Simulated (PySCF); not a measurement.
# TiN₄H₈: fields and orbitals, part 3 of 3

For TiN₄H₈, the scripts below analyse its density (charges, bond critical points, surface potential), see where an electron leaves and enters and measure its response to a uniform field.

PySCF 2.14.0; Gaussian basis, gas phase. Earlier steps stand in the parts before.

## (6) Response to an electric field (B3LYP/def2-svpd)

input.py reads:

```python
import numpy as np
from pyscf import gto, scf, dft
from pyscf.scf import atom_ks, atom_hf
from scipy.linalg import block_diag

def solve(mol, dm0=None, hcore=None):
    mf = (dft.UKS if mol.spin else dft.RKS)(mol, xc='b3lyp')
    mf.grids.level = 3
    mf = mf.density_fit(auxbasis='def2-universal-jkfit')
    mf.conv_tol, mf.max_cycle = 1e-8, 80
    if hcore is not None:
        mf.get_hcore = lambda *args: hcore
    mf.kernel(dm0)
    if not mf.converged:
        mf = mf.newton().run(mf.mo_coeff, mf.mo_occ, max_cycle=30)
    assert mf.converged, 'SCF not converged'
    return mf

mol = gto.M(atom='''
N      0.01313     1.78230     0.58041
Ti    -0.00044    -0.01561     0.04308
N     -0.00213    -0.01440    -1.84340
N     -1.56439    -0.87538     0.60663
N      1.55464    -0.89438     0.60359
H     -0.81063     2.19416     1.02810
H      0.83915     2.18411     1.02649
H      0.82212     0.37869    -2.30701
H     -0.82209     0.38870    -2.30540
H     -1.65707    -1.89300     0.59360
H     -2.48318    -0.47648     0.40021
H      2.47781    -0.50671     0.39538
H      1.63488    -1.91306     0.59039
''', basis='def2-svpd', charge=0, spin=0, verbose=4)
field = np.array([0.004, 0.0, 0.0])  # atomic units
mol.set_common_orig(mol.atom_charges() @ mol.atom_coords() / mol.atom_charges().sum())
mf = solve(mol)
out = dict(dm0=mf.make_rdm1(), d0=mf.dip_moment(unit='AU'), e0=mf.e_tot)
for name, sign in (('p', 1), ('m', -1)):
    h = mf.get_hcore() + sign * np.einsum('x,xij->ij', field, mol.intor('int1e_r'))
    mi = solve(mol, mf.make_rdm1(), h)
    out.update({'dm' + name: mi.make_rdm1(), 'd' + name: mi.dip_moment(unit='AU'), 'e' + name: mi.e_tot})
# spherically averaged free atoms, for the promolecule
atm = atom_ks.get_atm_nrks(mol, xc='b3lyp')
pro = block_diag(*[(atm[a[0]][2] * atm[a[0]][3]) @ atm[a[0]][2].T for a in mol._atom])
np.savez('result.npz', pro=pro, **out)
```

Run with:

```sh
$ OMP_NUM_THREADS=1 python input.py
```

The log of the run:

```text
[ENV] PYSCF_TMPDIR <dir>
[ENV] PYSCF_MAX_MEMORY 2200
[INPUT] verbose = 4
[INPUT] num. atoms = 13
[INPUT] num. electrons = 58
[INPUT] charge = 0
[INPUT] spin (= nelec alpha-beta = 2S) = 0
[INPUT] symmetry False subgroup None
[INPUT] Mole.unit = angstrom
[INPUT] Symbol           X                Y                Z      unit          X                Y                Z       unit  Magmom
[INPUT]  1 N      0.013130000000   1.782300000000   0.580410000000 AA    0.024812104016   3.368058871812   1.096815939959 Bohr   0.0
[INPUT]  2 Ti    -0.000440000000  -0.015610000000   0.043080000000 AA   -0.000831479495  -0.029498624804   0.081409401446 Bohr   0.0
[INPUT]  3 N     -0.002130000000  -0.014400000000  -1.843400000000 AA   -0.004025116645  -0.027212056194  -3.483521138023 Bohr   0.0
[INPUT]  4 N     -1.564390000000  -0.875380000000   0.606630000000 AA   -2.956268652008  -1.654228454922   1.146364558945 Bohr   0.0
[INPUT]  5 N      1.554640000000  -0.894380000000   0.603590000000 AA    2.937843822294  -1.690133251288   1.140619791526 Bohr   0.0
[INPUT]  6 H     -0.810630000000   2.194160000000   1.028100000000 AA   -1.531868688356   4.146361473476   1.942827428665 Bohr   0.0
[INPUT]  7 H      0.839150000000   2.184110000000   1.026490000000 AA    1.585763677429   4.127369725924   1.939784969605 Bohr   0.0
[INPUT]  8 H      0.822120000000   0.378690000000  -2.307010000000 AA    1.553581641527   0.715620386112  -4.359617066633 Bohr   0.0
[INPUT]  9 H     -0.822090000000   0.388700000000  -2.305400000000 AA   -1.553524949744   0.734536544618  -4.356574607572 Bohr   0.0
[INPUT] 10 H     -1.657070000000  -1.893000000000   0.593600000000 AA   -3.131408469233  -3.577251553802   1.121741427542 Bohr   0.0
[INPUT] 11 H     -2.483180000000  -0.476480000000   0.400210000000 AA   -4.692530117997  -0.900416703833   0.756287292312 Bohr   0.0
[INPUT] 12 H      2.477810000000  -0.506710000000   0.395380000000 AA    4.682382288709  -0.957543124578   0.747159915131 Bohr   0.0
[INPUT] 13 H      1.634880000000  -1.913060000000   0.590390000000 AA    3.089475446529  -3.615159459860   1.115675406682 Bohr   0.0

nuclear repulsion = 319.47002043944
number of shells = 76
number of NR pGTOs = 276
number of NR cGTOs = 178
basis = def2-svpd
ecp = {}

******** <class 'pyscf.df.df_jk.DFRKS'> ********
method = DFRKS
initial guess = minao
damping factor = 0
level_shift factor = 0
DIIS = <class 'pyscf.scf.diis.CDIIS'>
diis_start_cycle = 1
diis_space = 8
diis_damp = 0
SCF conv_tol = 1e-08
SCF conv_tol_grad = None
SCF max_cycles = 80
direct_scf = False
XC library pyscf.dft.libxc version 7.0.0
    S. Lehtola, C. Steigemann, M. J.T. Oliveira, and M. A.L. Marques.,  SoftwareX 7, 1–5 (2018)
XC functionals = b3lyp
    P. J. Stephens, F. J. Devlin, C. F. Chabalowski, and M. J. Frisch.,  J. Phys. Chem. 98, 11623 (1994)
radial grids:
    Treutler-Ahlrichs [JCP 102, 346 (1995); DOI:10.1063/1.469408] (M4) radial grids

becke partition: Becke, JCP 88, 2547 (1988); DOI:10.1063/1.454033
pruning grids: <function nwchem_prune at 0xed168919f100>
grids dens level: 3
symmetrized grids: False
atomic radii adjust function: <function treutler_atomic_radii_adjust at 0xed168919f060>
small_rho_cutoff = 0
Set gradient conv threshold to 0.0001
Initial guess from minao.
tot grids = 154976
******** <class 'pyscf.df.df.DF'> ********
auxbasis = def2-universal-jkfit
init E= -1073.0160388056
  HOMO = -0.327311135359744  LUMO = -0.133068759818484  gap/eV = 5.28560
cycle= 1 E= -1072.92924396388  delta_E= 0.0868  |g|= 1.05  |ddm|= 4.37
  HOMO = -0.0898867783725197  LUMO = -0.042694350323806  gap/eV = 1.28417
cycle= 2 E= -1071.5155779759  delta_E= 1.41  |g|= 2.97  |ddm|= 5.24
  HOMO = -0.159908328315654  LUMO = -0.00522232742606654  gap/eV = 4.20922
cycle= 3 E= -1073.0341372247  delta_E= -1.52  |g|= 0.708  |ddm|=  3.1
  HOMO = -0.229128774063221  LUMO = -0.0672535595589663  gap/eV = 4.40485
cycle= 4 E= -1073.16246902704  delta_E= -0.128  |g|= 0.233  |ddm|=  1.3
  HOMO = -0.220703303106717  LUMO = -0.0388133133886712  gap/eV = 4.94948
cycle= 5 E= -1073.1755893561  delta_E= -0.0131  |g|= 0.0283  |ddm|= 0.22
  HOMO = -0.223131609978517  LUMO = -0.0377056558722981  gap/eV = 5.04570
cycle= 6 E= -1073.17573631042  delta_E= -0.000147  |g|= 0.0119  |ddm|= 0.0522
  HOMO = -0.223012740231396  LUMO = -0.0384554917187039  gap/eV = 5.02206
cycle= 7 E= -1073.17577063523  delta_E= -3.43e-05  |g|= 0.00147  |ddm|= 0.0174
  HOMO = -0.223094350135273  LUMO = -0.038500557635273  gap/eV = 5.02305
cycle= 8 E= -1073.17577106977  delta_E= -4.35e-07  |g|= 0.000782  |ddm|= 0.0035
  HOMO = -0.223110201932248  LUMO = -0.0385194774779816  gap/eV = 5.02297
cycle= 9 E= -1073.17577119495  delta_E= -1.25e-07  |g|= 0.000329  |ddm|= 0.00118
  HOMO = -0.223107671280478  LUMO = -0.0385347584818216  gap/eV = 5.02248
cycle= 10 E= -1073.17577122228  delta_E= -2.73e-08  |g|= 5.86e-05  |ddm|= 0.000462
  HOMO = -0.223110431523179  LUMO = -0.038535379001829  gap/eV = 5.02254
cycle= 11 E= -1073.17577122332  delta_E= -1.04e-09  |g|= 1.64e-05  |ddm|= 0.000116
  HOMO = -0.223111798335646  LUMO = -0.0385309309961492  gap/eV = 5.02270
Extra cycle  E= -1073.1757712229  delta_E= 4.15e-10  |g|= 4.56e-05  |ddm|= 7.01e-05
converged SCF energy = -1073.1757712229
Dipole moment(X, Y, Z, A.U.): -0.00200,  0.04293,  0.00826

******** <class 'pyscf.df.df_jk.DFRKS'> ********
method = DFRKS
initial guess = minao
damping factor = 0
level_shift factor = 0
DIIS = <class 'pyscf.scf.diis.CDIIS'>
diis_start_cycle = 1
diis_space = 8
diis_damp = 0
SCF conv_tol = 1e-08
SCF conv_tol_grad = None
SCF max_cycles = 80
direct_scf = False
XC library pyscf.dft.libxc version 7.0.0
    S. Lehtola, C. Steigemann, M. J.T. Oliveira, and M. A.L. Marques.,  SoftwareX 7, 1–5 (2018)
XC functionals = b3lyp
    P. J. Stephens, F. J. Devlin, C. F. Chabalowski, and M. J. Frisch.,  J. Phys. Chem. 98, 11623 (1994)
radial grids:
    Treutler-Ahlrichs [JCP 102, 346 (1995); DOI:10.1063/1.469408] (M4) radial grids

becke partition: Becke, JCP 88, 2547 (1988); DOI:10.1063/1.454033
pruning grids: <function nwchem_prune at 0xed168919f100>
grids dens level: 3
symmetrized grids: False
atomic radii adjust function: <function treutler_atomic_radii_adjust at 0xed168919f060>
small_rho_cutoff = 0
Overwritten attributes  get_hcore  of <class 'pyscf.df.df_jk.DFRKS'>
Set gradient conv threshold to 0.0001
tot grids = 154976
******** <class 'pyscf.df.df.DF'> ********
auxbasis = def2-universal-jkfit
init E= -1073.17576323043
  HOMO = -0.222666349820704  LUMO = -0.0387384351548703  gap/eV = 5.00493
cycle= 1 E= -1073.17607444653  delta_E= -0.000311  |g|= 0.0327  |ddm|= 0.111
  HOMO = -0.22311487798366  LUMO = -0.0380949925424643  gap/eV = 5.03465
cycle= 2 E= -1073.17559104786  delta_E= 0.000483  |g|= 0.0575  |ddm|= 0.108
  HOMO = -0.223068553253917  LUMO = -0.0390900828991532  gap/eV = 5.00631
cycle= 3 E= -1073.1763698568  delta_E= -0.000779  |g|= 0.0094  |ddm|= 0.0699
  HOMO = -0.223032498210553  LUMO = -0.0382487098242783  gap/eV = 5.02822
cycle= 4 E= -1073.17638550152  delta_E= -1.56e-05  |g|= 0.00465  |ddm|= 0.0128
  HOMO = -0.223038299937742  LUMO = -0.0387163207020604  gap/eV = 5.01566
cycle= 5 E= -1073.17639064529  delta_E= -5.14e-06  |g|= 0.000846  |ddm|= 0.00482
  HOMO = -0.223049020930606  LUMO = -0.0386689436731706  gap/eV = 5.01724
cycle= 6 E= -1073.17639082701  delta_E= -1.82e-07  |g|= 0.000104  |ddm|= 0.00115
  HOMO = -0.223038056707535  LUMO = -0.0386618133307906  gap/eV = 5.01713
cycle= 7 E= -1073.17639082906  delta_E= -2.06e-09  |g|= 4.91e-05  |ddm|= 0.000208
  HOMO = -0.223051494132856  LUMO = -0.0386707916531872  gap/eV = 5.01725
Extra cycle  E= -1073.17639082785  delta_E= 1.21e-09  |g|= 8.85e-05  |ddm|= 0.000226
converged SCF energy = -1073.17639082785
Dipole moment(X, Y, Z, A.U.):  0.31176,  0.04170,  0.00889

******** <class 'pyscf.df.df_jk.DFRKS'> ********
method = DFRKS
initial guess = minao
damping factor = 0
level_shift factor = 0
DIIS = <class 'pyscf.scf.diis.CDIIS'>
diis_start_cycle = 1
diis_space = 8
diis_damp = 0
SCF conv_tol = 1e-08
SCF conv_tol_grad = None
SCF max_cycles = 80
direct_scf = False
XC library pyscf.dft.libxc version 7.0.0
    S. Lehtola, C. Steigemann, M. J.T. Oliveira, and M. A.L. Marques.,  SoftwareX 7, 1–5 (2018)
XC functionals = b3lyp
    P. J. Stephens, F. J. Devlin, C. F. Chabalowski, and M. J. Frisch.,  J. Phys. Chem. 98, 11623 (1994)
radial grids:
    Treutler-Ahlrichs [JCP 102, 346 (1995); DOI:10.1063/1.469408] (M4) radial grids

becke partition: Becke, JCP 88, 2547 (1988); DOI:10.1063/1.454033
pruning grids: <function nwchem_prune at 0xed168919f100>
grids dens level: 3
symmetrized grids: False
atomic radii adjust function: <function treutler_atomic_radii_adjust at 0xed168919f060>
small_rho_cutoff = 0
Set gradient conv threshold to 0.0001
tot grids = 154976
******** <class 'pyscf.df.df.DF'> ********
auxbasis = def2-universal-jkfit
init E= -1073.17577921537
  HOMO = -0.222708341574305  LUMO = -0.0387316730143725  gap/eV = 5.00626
cycle= 1 E= -1073.1760902048  delta_E= -0.000311  |g|= 0.0327  |ddm|= 0.111
  HOMO = -0.223109957140575  LUMO = -0.0381122965575158  gap/eV = 5.03404
cycle= 2 E= -1073.17560694585  delta_E= 0.000483  |g|= 0.0575  |ddm|= 0.108
  HOMO = -0.223089473103713  LUMO = -0.0390735820493591  gap/eV = 5.00733
cycle= 3 E= -1073.17638623089  delta_E= -0.000779  |g|= 0.00933  |ddm|= 0.0699
  HOMO = -0.223055217344876  LUMO = -0.0382575087925194  gap/eV = 5.02860
cycle= 4 E= -1073.17640179488  delta_E= -1.56e-05  |g|= 0.00453  |ddm|= 0.0127
  HOMO = -0.223060457391668  LUMO = -0.03871608007297  gap/eV = 5.01627
cycle= 5 E= -1073.17640666622  delta_E= -4.87e-06  |g|= 0.000859  |ddm|= 0.00473
  HOMO = -0.223070722660673  LUMO = -0.0386664625387794  gap/eV = 5.01790
cycle= 6 E= -1073.17640685326  delta_E= -1.87e-07  |g|= 0.000103  |ddm|= 0.00116
  HOMO = -0.223060522780625  LUMO = -0.0386596222583262  gap/eV = 5.01780
cycle= 7 E= -1073.1764068553  delta_E= -2.04e-09  |g|= 4.77e-05  |ddm|= 0.000202
  HOMO = -0.223072869931577  LUMO = -0.0386684433259421  gap/eV = 5.01790
Extra cycle  E= -1073.17640685416  delta_E= 1.14e-09  |g|= 8.59e-05  |ddm|= 0.000217
converged SCF energy = -1073.17640685416
Dipole moment(X, Y, Z, A.U.): -0.31579,  0.04181,  0.00888
Spherically averaged atomic KS for {'N', 'Ti', 'H'}

******** <class 'pyscf.scf.atom_ks.AtomSphAverageRKS'> ********
method = AtomSphAverageRKS
initial guess = vsap
damping factor = 0
level_shift factor = 0
diis_start_cycle = 1
diis_space = 12
SCF conv_tol = 1e-09
SCF conv_tol_grad = None
SCF max_cycles = 50
direct_scf = True
direct_scf_tol = 1e-13
XC library pyscf.dft.libxc version 7.0.0
    S. Lehtola, C. Steigemann, M. J.T. Oliveira, and M. A.L. Marques.,  SoftwareX 7, 1–5 (2018)
XC functionals = b3lyp
    P. J. Stephens, F. J. Devlin, C. F. Chabalowski, and M. J. Frisch.,  J. Phys. Chem. 98, 11623 (1994)
radial grids:
    Treutler-Ahlrichs [JCP 102, 346 (1995); DOI:10.1063/1.469408] (M4) radial grids

becke partition: Becke, JCP 88, 2547 (1988); DOI:10.1063/1.454033
pruning grids: <function nwchem_prune at 0xed168919f100>
grids dens level: 3
symmetrized grids: False
atomic radii adjust function: <function treutler_atomic_radii_adjust at 0xed168919f060>
User specified grid scheme (100, 434)
small_rho_cutoff = 0
Set gradient conv threshold to 3.16228e-05
tot grids = 24536
init E= 265.139303314654
cycle= 1 E= 265.133729344832  delta_E= -0.00557  |g|=    0  |ddm|= 0.316
cycle= 2 E= 265.13158050482  delta_E= -0.00215  |g|=    0  |ddm|= 0.197
cycle= 3 E= 265.129316656962  delta_E= -0.00226  |g|=    0  |ddm|= 0.0981
cycle= 4 E= 265.129273717137  delta_E= -4.29e-05  |g|=    0  |ddm|= 0.0277
cycle= 5 E= 265.129229533731  delta_E= -4.42e-05  |g|=    0  |ddm|= 0.0138
cycle= 6 E= 265.129228681242  delta_E= -8.52e-07  |g|=    0  |ddm|= 0.0039
cycle= 7 E= 265.1292278074  delta_E= -8.74e-07  |g|=    0  |ddm|= 0.00195
cycle= 8 E= 265.129227790477  delta_E= -1.69e-08  |g|=    0  |ddm|= 0.000549
cycle= 9 E= 265.12922777314  delta_E= -1.73e-08  |g|=    0  |ddm|= 0.000274
cycle= 10 E= 265.129227772804  delta_E= -3.36e-10  |g|=    0  |ddm|= 7.73e-05
Extra cycle  E= 265.129227772631  delta_E= -1.73e-10  |g|=    0  |ddm|= 5.55e-05
Atomic HF for atom  N  converged. SCF energy = 265.129227772631

******** <class 'pyscf.scf.atom_ks.AtomSphAverageRKS'> ********
method = AtomSphAverageRKS
initial guess = vsap
damping factor = 0
level_shift factor = 0
diis_start_cycle = 1
diis_space = 12
SCF conv_tol = 1e-09
SCF conv_tol_grad = None
SCF max_cycles = 50
direct_scf = True
direct_scf_tol = 1e-13
XC library pyscf.dft.libxc version 7.0.0
    S. Lehtola, C. Steigemann, M. J.T. Oliveira, and M. A.L. Marques.,  SoftwareX 7, 1–5 (2018)
XC functionals = b3lyp
    P. J. Stephens, F. J. Devlin, C. F. Chabalowski, and M. J. Frisch.,  J. Phys. Chem. 98, 11623 (1994)
radial grids:
    Treutler-Ahlrichs [JCP 102, 346 (1995); DOI:10.1063/1.469408] (M4) radial grids

becke partition: Becke, JCP 88, 2547 (1988); DOI:10.1063/1.454033
pruning grids: <function nwchem_prune at 0xed168919f100>
grids dens level: 3
symmetrized grids: False
atomic radii adjust function: <function treutler_atomic_radii_adjust at 0xed168919f060>
User specified grid scheme (100, 434)
small_rho_cutoff = 0
Set gradient conv threshold to 3.16228e-05
tot grids = 23144
init E= -529.637739344475
cycle= 1 E= -529.644293864368  delta_E= -0.00655  |g|=    0  |ddm|= 1.12
cycle= 2 E= -529.645339456857  delta_E= -0.00105  |g|=    0  |ddm|= 0.249
cycle= 3 E= -529.64605083072  delta_E= -0.000711  |g|=    0  |ddm|= 0.131
cycle= 4 E= -529.646084209953  delta_E= -3.34e-05  |g|=    0  |ddm|= 0.0467
cycle= 5 E= -529.64610643488  delta_E= -2.22e-05  |g|=    0  |ddm|= 0.0232
cycle= 6 E= -529.646107483024  delta_E= -1.05e-06  |g|=    0  |ddm|= 0.00824
cycle= 7 E= -529.646108177478  delta_E= -6.94e-07  |g|=    0  |ddm|= 0.00411
cycle= 8 E= -529.64610821035  delta_E= -3.29e-08  |g|=    0  |ddm|= 0.00146
cycle= 9 E= -529.646108232112  delta_E= -2.18e-08  |g|=    0  |ddm|= 0.000729
cycle= 10 E= -529.646108233141  delta_E= -1.03e-09  |g|=    0  |ddm|= 0.000258
cycle= 11 E= -529.646108233862  delta_E= -7.21e-10  |g|=    0  |ddm|= 8.55e-05
Extra cycle  E= -529.646108233872  delta_E= -9.78e-12  |g|=    0  |ddm|= 2.59e-05
Atomic HF for atom  Ti  converged. SCF energy = -529.646108233872

******** <class 'pyscf.scf.atom_ks.AtomSphAverageRKS'> ********
method = AtomSphAverageRKS
initial guess = vsap
damping factor = 0
level_shift factor = 0
diis_start_cycle = 1
diis_space = 12
SCF conv_tol = 1e-09
SCF conv_tol_grad = None
SCF max_cycles = 50
direct_scf = True
direct_scf_tol = 1e-13
XC library pyscf.dft.libxc version 7.0.0
    S. Lehtola, C. Steigemann, M. J.T. Oliveira, and M. A.L. Marques.,  SoftwareX 7, 1–5 (2018)
XC functionals = b3lyp
    P. J. Stephens, F. J. Devlin, C. F. Chabalowski, and M. J. Frisch.,  J. Phys. Chem. 98, 11623 (1994)
radial grids:
    Treutler-Ahlrichs [JCP 102, 346 (1995); DOI:10.1063/1.469408] (M4) radial grids

becke partition: Becke, JCP 88, 2547 (1988); DOI:10.1063/1.454033
pruning grids: <function nwchem_prune at 0xed168919f100>
grids dens level: 3
symmetrized grids: False
atomic radii adjust function: <function treutler_atomic_radii_adjust at 0xed168919f060>
User specified grid scheme (100, 434)
small_rho_cutoff = 0
Set gradient conv threshold to 3.16228e-05
tot grids = 26240
init E= 319.032759534467
cycle= 1 E= 319.024276548621  delta_E= -0.00848  |g|=    0  |ddm|= 0.231
cycle= 2 E= 319.024190254237  delta_E= -8.63e-05  |g|=    0  |ddm|= 0.0232
cycle= 3 E= 319.024189136941  delta_E= -1.12e-06  |g|=    0  |ddm|= 0.00264
cycle= 4 E= 319.024189122747  delta_E= -1.42e-08  |g|=    0  |ddm|= 0.000298
cycle= 5 E= 319.024189122567  delta_E= -1.81e-10  |g|=    0  |ddm|= 3.36e-05
Extra cycle  E= 319.024189122564  delta_E= -2.33e-12  |g|=    0  |ddm|= 3.79e-06
Atomic HF for atom  H  converged. SCF energy = 319.024189122564
```

Run time: 81 s. Hardware: 1 thread of Arm Neoverse V2, shared host; peak memory 0.89 GiB.

## (7) Post-processing

Change of the density in a field of 0.21 V/Å.

The induced dipole is 0.80 D (along the field); α along this axis, from the fields in both directions, is 78 bohr³ (11.6 Å³).

Electrons gather most on H11 (Hirshfeld charge changes by −0.010 e) and leave H12 most (+0.010 e); 0.069 electrons are displaced in all.

## (8) Summary of results

What follows sums up all 3 parts.

| quantity | value |
| --- | --- |
| dipole moment (B3LYP/def2-svpd) | 0.11 D |
| HOMO, LUMO (B3LYP/def2-svpd) | -6.07, -1.05 eV |
| vertical ionisation energy (B3LYP/def2-svpd) | 8.10 eV |
| polarisability along the field (B3LYP/def2-svpd) | 78.4 bohr³ |

What this shows: At B3LYP/def2-svpd: The highest Hirshfeld charge is on Ti2 (+0.57 e), the lowest on N3 (−0.36 e). The ionisation energy from two SCF runs, 8.10 eV, lies 2.0 eV above −ε(HOMO) = 6.07 eV of the same level, B3LYP/def2-svpd, since self-interaction lifts this functional's HOMO. All values hold at the given geometry, in the gas phase.
